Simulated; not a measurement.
# The germanium atom (triplet): density functionals in def2-QZVPP

Aim: run the germanium atom (triplet) with a set of functionals in one basis and compare levels, spin and time.

Method: def2-QZVPP, all electrons in the functionals, frozen cores in the correlation of double hybrids and RPA; program: unnamed code, Gaussian basis.

Plan: SPW92, PBE, BLYP, revPBE, r2SCAN, B97M-V, PBE0, B3LYP, r2SCANh, r2SCAN0, BHLYP, CAM-B3LYP, wB97X-V, wB97M-V, HSE06, B2PLYP, PBE-QIDH.

**1. The atom**

A free atom, in its lowest state of this spin that the program finds. No spin-orbit coupling is included. The filled d shell of Ge may be among the frozen orbitals whatever the setting's name suggests; the logs give the count.

1 atom, charge 0, spin multiplicity 3.

No dispersion term is added; B97M-V, wB97X-V, wB97M-V hold VV10 nonlocal correlation. B3LYP takes the VWN-RPA correlation. HSE06 is the plane-wave form.

**2. SPW92 (unrestricted)**

The input, in.yaml:

```yaml
crystal:
  periodic: [false, false, false]
  atoms:
    - {symbol: Ge, position_ang: [0.000000, 0.000000, 0.000000]}
basis:
  gaussian: {orbitals: "def2-QZVPP.json"}
magnetization: {spin_polarized: true, initial_magnetization: 2}
hamiltonian: {xc: {name: SPW92}}
```

On the command line:

```bash
dft run in.yaml --threads 1 --pin off --events-out ev --progress --plain --max-ram 2611MiB
```

The program printed:

```text
Functional definition: SPW92
  name "SPW92"
  cite "Dirac, Proc. Camb. Phil. Soc. 26, 376 (1930) doi:10.1017/S0305004100016108"
  cite "Slater, Phys. Rev. 81, 385 (1951) doi:10.1103/PhysRev.81.385"
  cite "Perdew & Wang, Phys. Rev. B 45, 13244 (1992) doi:10.1103/PhysRevB.45.13244"
  exchange = slater_x
  correlation = pw_c
501 factors; their error is unknown
mean field evaluation 1: about -56430.6813 eV, gradient 1.4e1 eV
mean field evaluation 2: about -56430.5885 eV, gradient 1.7e1 eV
mean field evaluation 4: about -56430.8959 eV, gradient 2.1e0 eV
mean field evaluation 8: about -56430.8912 eV, gradient 2.3e0 eV
mean field evaluation 16: about -56430.8346 eV, gradient 3.8e0 eV
mean field evaluation 32: about -56430.9110 eV, gradient 4.8e-5 eV
mean field -56430.91095807 eV, -2073.7977274636 hartree, gradient 4.8e-5 eV, S^2 2.000969; 2 other end points of the search recorded, 0 dependent functions left out
reference -56430.91098018 eV, -2073.7977282765 hartree; 17, 15 occupied and 72, 74 virtual orbitals, 501 factors
Total energy: -56430.91098018 eV, -2073.7977282765 hartree
```

It took 1.8 s on 1 thread of Intel Xeon, shared host.

From the report: ⟨S²⟩ of the determinant 2.001 (pure triplet: 2.00).

**3. PBE (unrestricted)**

Changes to in.yaml since step 2:

```diff
@@ -7,2 +7,3 @@
 magnetization: {spin_polarized: true, initial_magnetization: 2}
-hamiltonian: {xc: {name: SPW92}}
+hamiltonian: {xc: {name: PBE}}
+output: {orbitals: {seedname: orbitals}}
```

Same command.

The program printed:

```text
Functional definition: PBE
  name "PBE"
  cite "Perdew, Burke & Ernzerhof, Phys. Rev. Lett. 77, 3865 (1996) doi:10.1103/PhysRevLett.77.3865"
  parent pbe
  parameter kappa = 0.804
  parameter beta = 0.06672455060314922
  exchange = pbe_x(kappa = kappa, mu = beta*pi^2/3)
  correlation = pbe_c(beta = beta)
501 factors; their error is unknown
mean field evaluation 1: about -56508.3629 eV, gradient 1.1e1 eV
mean field evaluation 2: about -56508.3916 eV, gradient 1.3e1 eV
mean field evaluation 4: about -56508.5371 eV, gradient 2.6e-1 eV
mean field evaluation 8: about -56508.5295 eV, gradient 2.8e-4 eV
mean field evaluation 16: about -56508.5295 eV, gradient 5.5e-5 eV
mean field -56508.52950839 eV, -2076.6501565764 hartree, gradient 9.7e-6 eV, S^2 2.002138; 2 other end points of the search recorded, 0 dependent functions left out
reference -56508.52953715 eV, -2076.6501576332 hartree; 17, 15 occupied and 72, 74 virtual orbitals, 501 factors
Total energy: -56508.52953715 eV, -2076.6501576332 hartree
```

It took 2 s on 1 thread of Intel Xeon, shared host.

From the report: ⟨S²⟩ of the determinant 2.002 (pure triplet: 2.00).

**4. BLYP (unrestricted)**

Changes to in.yaml since step 3:

```diff
@@ -7,3 +7,2 @@
 magnetization: {spin_polarized: true, initial_magnetization: 2}
-hamiltonian: {xc: {name: PBE}}
-output: {orbitals: {seedname: orbitals}}
+hamiltonian: {xc: {name: BLYP}}
```

The command is unchanged.

The program printed:

```text
Functional definition: BLYP
  name "BLYP"
  cite "Becke, Phys. Rev. A 38, 3098 (1988) doi:10.1103/PhysRevA.38.3098"
  cite "Lee, Yang & Parr, Phys. Rev. B 37, 785 (1988) doi:10.1103/PhysRevB.37.785"
  parameter beta = 0.0042
  parameter a = 0.04918
  parameter b = 0.132
  parameter c = 0.2533
  parameter d = 0.349
  exchange = b88_x(beta = beta)
  correlation = lyp_c(a = a, b = b, c = c, d = d)
501 factors; their error is unknown
mean field evaluation 1: about -56518.7072 eV, gradient 1.2e1 eV
mean field evaluation 2: about -56518.6539 eV, gradient 1.5e1 eV
mean field evaluation 4: about -56518.9090 eV, gradient 8.5e-1 eV
mean field evaluation 8: about -56518.9055 eV, gradient 8.3e-3 eV
mean field evaluation 16: about -56518.9055 eV, gradient 7.3e-2 eV
mean field evaluation 32: about -56518.9055 eV, gradient 1.0e-5 eV
mean field -56518.90547779 eV, -2077.0314664187 hartree, gradient 1.0e-5 eV, S^2 2.001500; 2 other end points of the search recorded, 0 dependent functions left out
reference -56518.90568008 eV, -2077.0314738526 hartree; 17, 15 occupied and 72, 74 virtual orbitals, 501 factors
Total energy: -56518.90568008 eV, -2077.0314738526 hartree
```

Wall time 2.4 s (1 thread of Intel Xeon, shared host).

From the report: ⟨S²⟩ of the determinant 2.002 (pure triplet: 2.00).

**5. revPBE (unrestricted)**

Changes to in.yaml since step 4:

```diff
@@ -7,2 +7,2 @@
 magnetization: {spin_polarized: true, initial_magnetization: 2}
-hamiltonian: {xc: {name: BLYP}}
+hamiltonian: {xc: {name: revPBE}}
```

The command is unchanged.

The program printed:

```text
Functional definition: revPBE
  name "revPBE"
  cite "Zhang & Yang, Phys. Rev. Lett. 80, 890 (1998) doi:10.1103/PhysRevLett.80.890"
  cite "Perdew, Burke & Ernzerhof, Phys. Rev. Lett. 77, 3865 (1996) doi:10.1103/PhysRevLett.77.3865"
  parameter kappa = 1.245
  parameter beta = 0.06672455060314922
  exchange = pbe_x(kappa = kappa, mu = beta*pi^2/3)
  correlation = pbe_c(beta = beta)
501 factors; their error is unknown
mean field evaluation 1: about -56512.7050 eV, gradient 1.0e1 eV
mean field evaluation 2: about -56512.7411 eV, gradient 1.2e1 eV
mean field evaluation 4: about -56512.8661 eV, gradient 2.8e-1 eV
mean field evaluation 8: about -56512.8585 eV, gradient 2.8e-4 eV
mean field evaluation 16: about -56512.8585 eV, gradient 7.4e-5 eV
mean field -56512.85854698 eV, -2076.8092458100 hartree, gradient 1.8e-5 eV, S^2 2.002609; 2 other end points of the search recorded, 0 dependent functions left out
reference -56512.85858275 eV, -2076.8092471248 hartree; 17, 15 occupied and 72, 74 virtual orbitals, 501 factors
Total energy: -56512.85858275 eV, -2076.8092471248 hartree
```

It took 1.9 s on 1 thread of Intel Xeon, shared host.

From the report: ⟨S²⟩ of the determinant 2.003 (pure triplet: 2.00).

**6. r2SCAN (unrestricted)**

Changes to in.yaml since step 5:

```diff
@@ -7,2 +7,2 @@
 magnetization: {spin_polarized: true, initial_magnetization: 2}
-hamiltonian: {xc: {name: revPBE}}
+hamiltonian: {xc: {name: r2SCAN}}
```

Same command.

The program printed, shortened:

```text
Functional definition: r2SCAN
  name "r2SCAN"
  cite "Furness, Kaplan, Ning, Perdew & Sun, J. Phys. Chem. Lett. 11, 8208 (2020) doi:10.1021/acs.jpclett.0c02405"
  cite "Furness, Kaplan, Ning, Perdew & Sun, J. Phys. Chem. Lett. 11, 9248 (2020) doi:10.1021/acs.jpclett.0c03077"
  parent r2scan
[...]
501 factors; their error is unknown
[...]
mean field -56516.65411336 eV, -2076.9487303018 hartree, gradient 6.1e-6 eV, S^2 2.005167; 2 other end points of the search recorded, 0 dependent functions left out
reference -56516.65412516 eV, -2076.9487307355 hartree; 17, 15 occupied and 72, 74 virtual orbitals, 501 factors
Total energy: -56516.65412516 eV, -2076.9487307355 hartree
```

Run time: 5.5 s. Hardware: 1 thread of Intel Xeon, shared host.

From the report: ⟨S²⟩ of the determinant 2.005 (pure triplet: 2.00).

**7. B97M-V (unrestricted)**

Changes to in.yaml since step 6:

```diff
@@ -7,2 +7,2 @@
 magnetization: {spin_polarized: true, initial_magnetization: 2}
-hamiltonian: {xc: {name: r2SCAN}}
+hamiltonian: {xc: {name: B97M-V}}
```

Same command.

The program printed, shortened:

```text
Functional definition: B97M-V
  name "B97M-V"
  cite "Mardirossian & Head-Gordon, J. Chem. Phys. 142, 074111 (2015) doi:10.1063/1.4907719"
  cite "Becke, J. Chem. Phys. 107, 8554 (1997) doi:10.1063/1.475007"
  cite "Vydrov & Van Voorhis, J. Chem. Phys. 133, 244103 (2010) doi:10.1063/1.3521275"
  # Of w^i u^j: cxij and so on, Table III.
[...]
  gx(w, u) = cx00 + cx01*u + cx02*u^2 + (cx10 + cx11*u)*w
  gss(w, u) = css00 + css02*u^2 + css10*w + (css32*w^3 + css42*w^4)*u^2
  gos(w, u) = cos00 + cos01*u + cos03*u^3 + cos10*w + cos32*w^3*u^2
[...]
      + integral(e_c_pw_mod_opposite_spin*gos(b97_w_opposite, b97_u_opposite)) + vv10(b, c)
501 factors; their error is unknown
[...]
mean field -56506.18331991 eV, -2076.5639357401 hartree, gradient 2.3e-5 eV, S^2 2.003282; 2 other end points of the search recorded, 0 dependent functions left out
reference -56506.18335955 eV, -2076.5639371966 hartree; 17, 15 occupied and 72, 74 virtual orbitals, 501 factors
Total energy: -56506.18335955 eV, -2076.5639371966 hartree
```

It took 5.5 s on 1 thread of Intel Xeon, shared host.

From the report: ⟨S²⟩ of the determinant 2.003 (pure triplet: 2.00).

**8. PBE0 (unrestricted)**

Changes to in.yaml since step 7:

```diff
@@ -7,2 +7,3 @@
 magnetization: {spin_polarized: true, initial_magnetization: 2}
-hamiltonian: {xc: {name: B97M-V}}
+hamiltonian: {xc: {name: PBE0}}
+output: {orbitals: {seedname: orbitals}}
```

Same command.

The program printed:

```text
Functional definition: PBE0
  name "PBE0"
  cite "Adamo & Barone, J. Chem. Phys. 110, 6158 (1999) doi:10.1063/1.478522"
  cite "Perdew, Burke & Ernzerhof, Phys. Rev. Lett. 77, 3865 (1996) doi:10.1103/PhysRevLett.77.3865"
  parent pbe
  parameter a = 0.25
  parameter kappa = 0.804
  parameter beta = 0.06672455060314922
  exchange = (1 - a)*pbe_x(kappa = kappa, mu = beta*pi^2/3) + a*exact_x
  correlation = pbe_c(beta = beta)
548 factors; their error is unknown
mean field evaluation 1: about -56509.6803 eV, gradient 6.3e0 eV
mean field evaluation 2: about -56509.7329 eV, gradient 5.3e0 eV
mean field evaluation 4: about -56509.7580 eV, gradient 1.8e-1 eV
mean field evaluation 8: about -56509.9027 eV, gradient 1.4e-3 eV
mean field -56509.90273174 eV, -2076.7006216036 hartree, gradient 5.4e-5 eV, S^2 2.003431; 0 other end points of the search recorded, 0 dependent functions left out
reference -56509.90275334 eV, -2076.7006223973 hartree; 17, 15 occupied and 72, 74 virtual orbitals, 548 factors
Total energy: -56509.90275334 eV, -2076.7006223973 hartree
```

It took 1.8 s on 1 thread of Intel Xeon, shared host.

From the report: ⟨S²⟩ of the determinant 2.003 (pure triplet: 2.00).

**9. B3LYP (unrestricted)**

Changes to in.yaml since step 8:

```diff
@@ -7,3 +7,2 @@
 magnetization: {spin_polarized: true, initial_magnetization: 2}
-hamiltonian: {xc: {name: PBE0}}
-output: {orbitals: {seedname: orbitals}}
+hamiltonian: {xc: {name: B3LYP}}
```

Launched as before.

The program printed, shortened:

```text
Functional definition: B3LYP
  name "B3LYP"
  cite "Stephens, Devlin, Chabalowski & Frisch, J. Phys. Chem. 98, 11623 (1994) doi:10.1021/j100096a001"
  cite "Becke, Phys. Rev. A 38, 3098 (1988) doi:10.1103/PhysRevA.38.3098"
  cite "Lee, Yang & Parr, Phys. Rev. B 37, 785 (1988) doi:10.1103/PhysRevB.37.785"
  cite "Vosko, Wilk & Nusair, Can. J. Phys. 58, 1200 (1980) doi:10.1139/p80-159"
[...]
548 factors; their error is unknown
[...]
mean field -56518.38215476 eV, -2077.0122346521 hartree, gradient 4.1e-5 eV, S^2 2.002262; 1 other end points of the search recorded, 0 dependent functions left out
reference -56518.38230622 eV, -2077.0122402183 hartree; 17, 15 occupied and 72, 74 virtual orbitals, 548 factors
Total energy: -56518.38230622 eV, -2077.0122402183 hartree
```

It took 2.7 s on 1 thread of Intel Xeon, shared host.

From the report: ⟨S²⟩ of the determinant 2.002 (pure triplet: 2.00).

**10. r2SCANh (unrestricted)**

Changes to in.yaml since step 9:

```diff
@@ -7,2 +7,2 @@
 magnetization: {spin_polarized: true, initial_magnetization: 2}
-hamiltonian: {xc: {name: B3LYP}}
+hamiltonian: {xc: {name: r2SCANh}}
```

Launched as before.

The program printed, shortened:

```text
Functional definition: r2SCANh
  name "r2SCANh"
  cite "Bursch, Neugebauer, Ehlert & Grimme, J. Chem. Phys. 156, 134105 (2022) doi:10.1063/5.0086040"
  cite "Furness, Kaplan, Ning, Perdew & Sun, J. Phys. Chem. Lett. 11, 8208 (2020) doi:10.1021/acs.jpclett.0c02405"
  cite "Furness, Kaplan, Ning, Perdew & Sun, J. Phys. Chem. Lett. 11, 9248 (2020) doi:10.1021/acs.jpclett.0c03077"
  parent r2scan
[...]
516 factors; their error is unknown
[...]
mean field -56516.45835598 eV, -2076.9415363510 hartree, gradient 9.5e-6 eV, S^2 2.005436; 1 other end points of the search recorded, 0 dependent functions left out
reference -56516.45836674 eV, -2076.9415367463 hartree; 17, 15 occupied and 72, 74 virtual orbitals, 516 factors
Total energy: -56516.45836674 eV, -2076.9415367463 hartree
```

It took 4.4 s on 1 thread of Intel Xeon, shared host.

From the report: ⟨S²⟩ of the determinant 2.005 (pure triplet: 2.00).

[end of part 1 of 2]
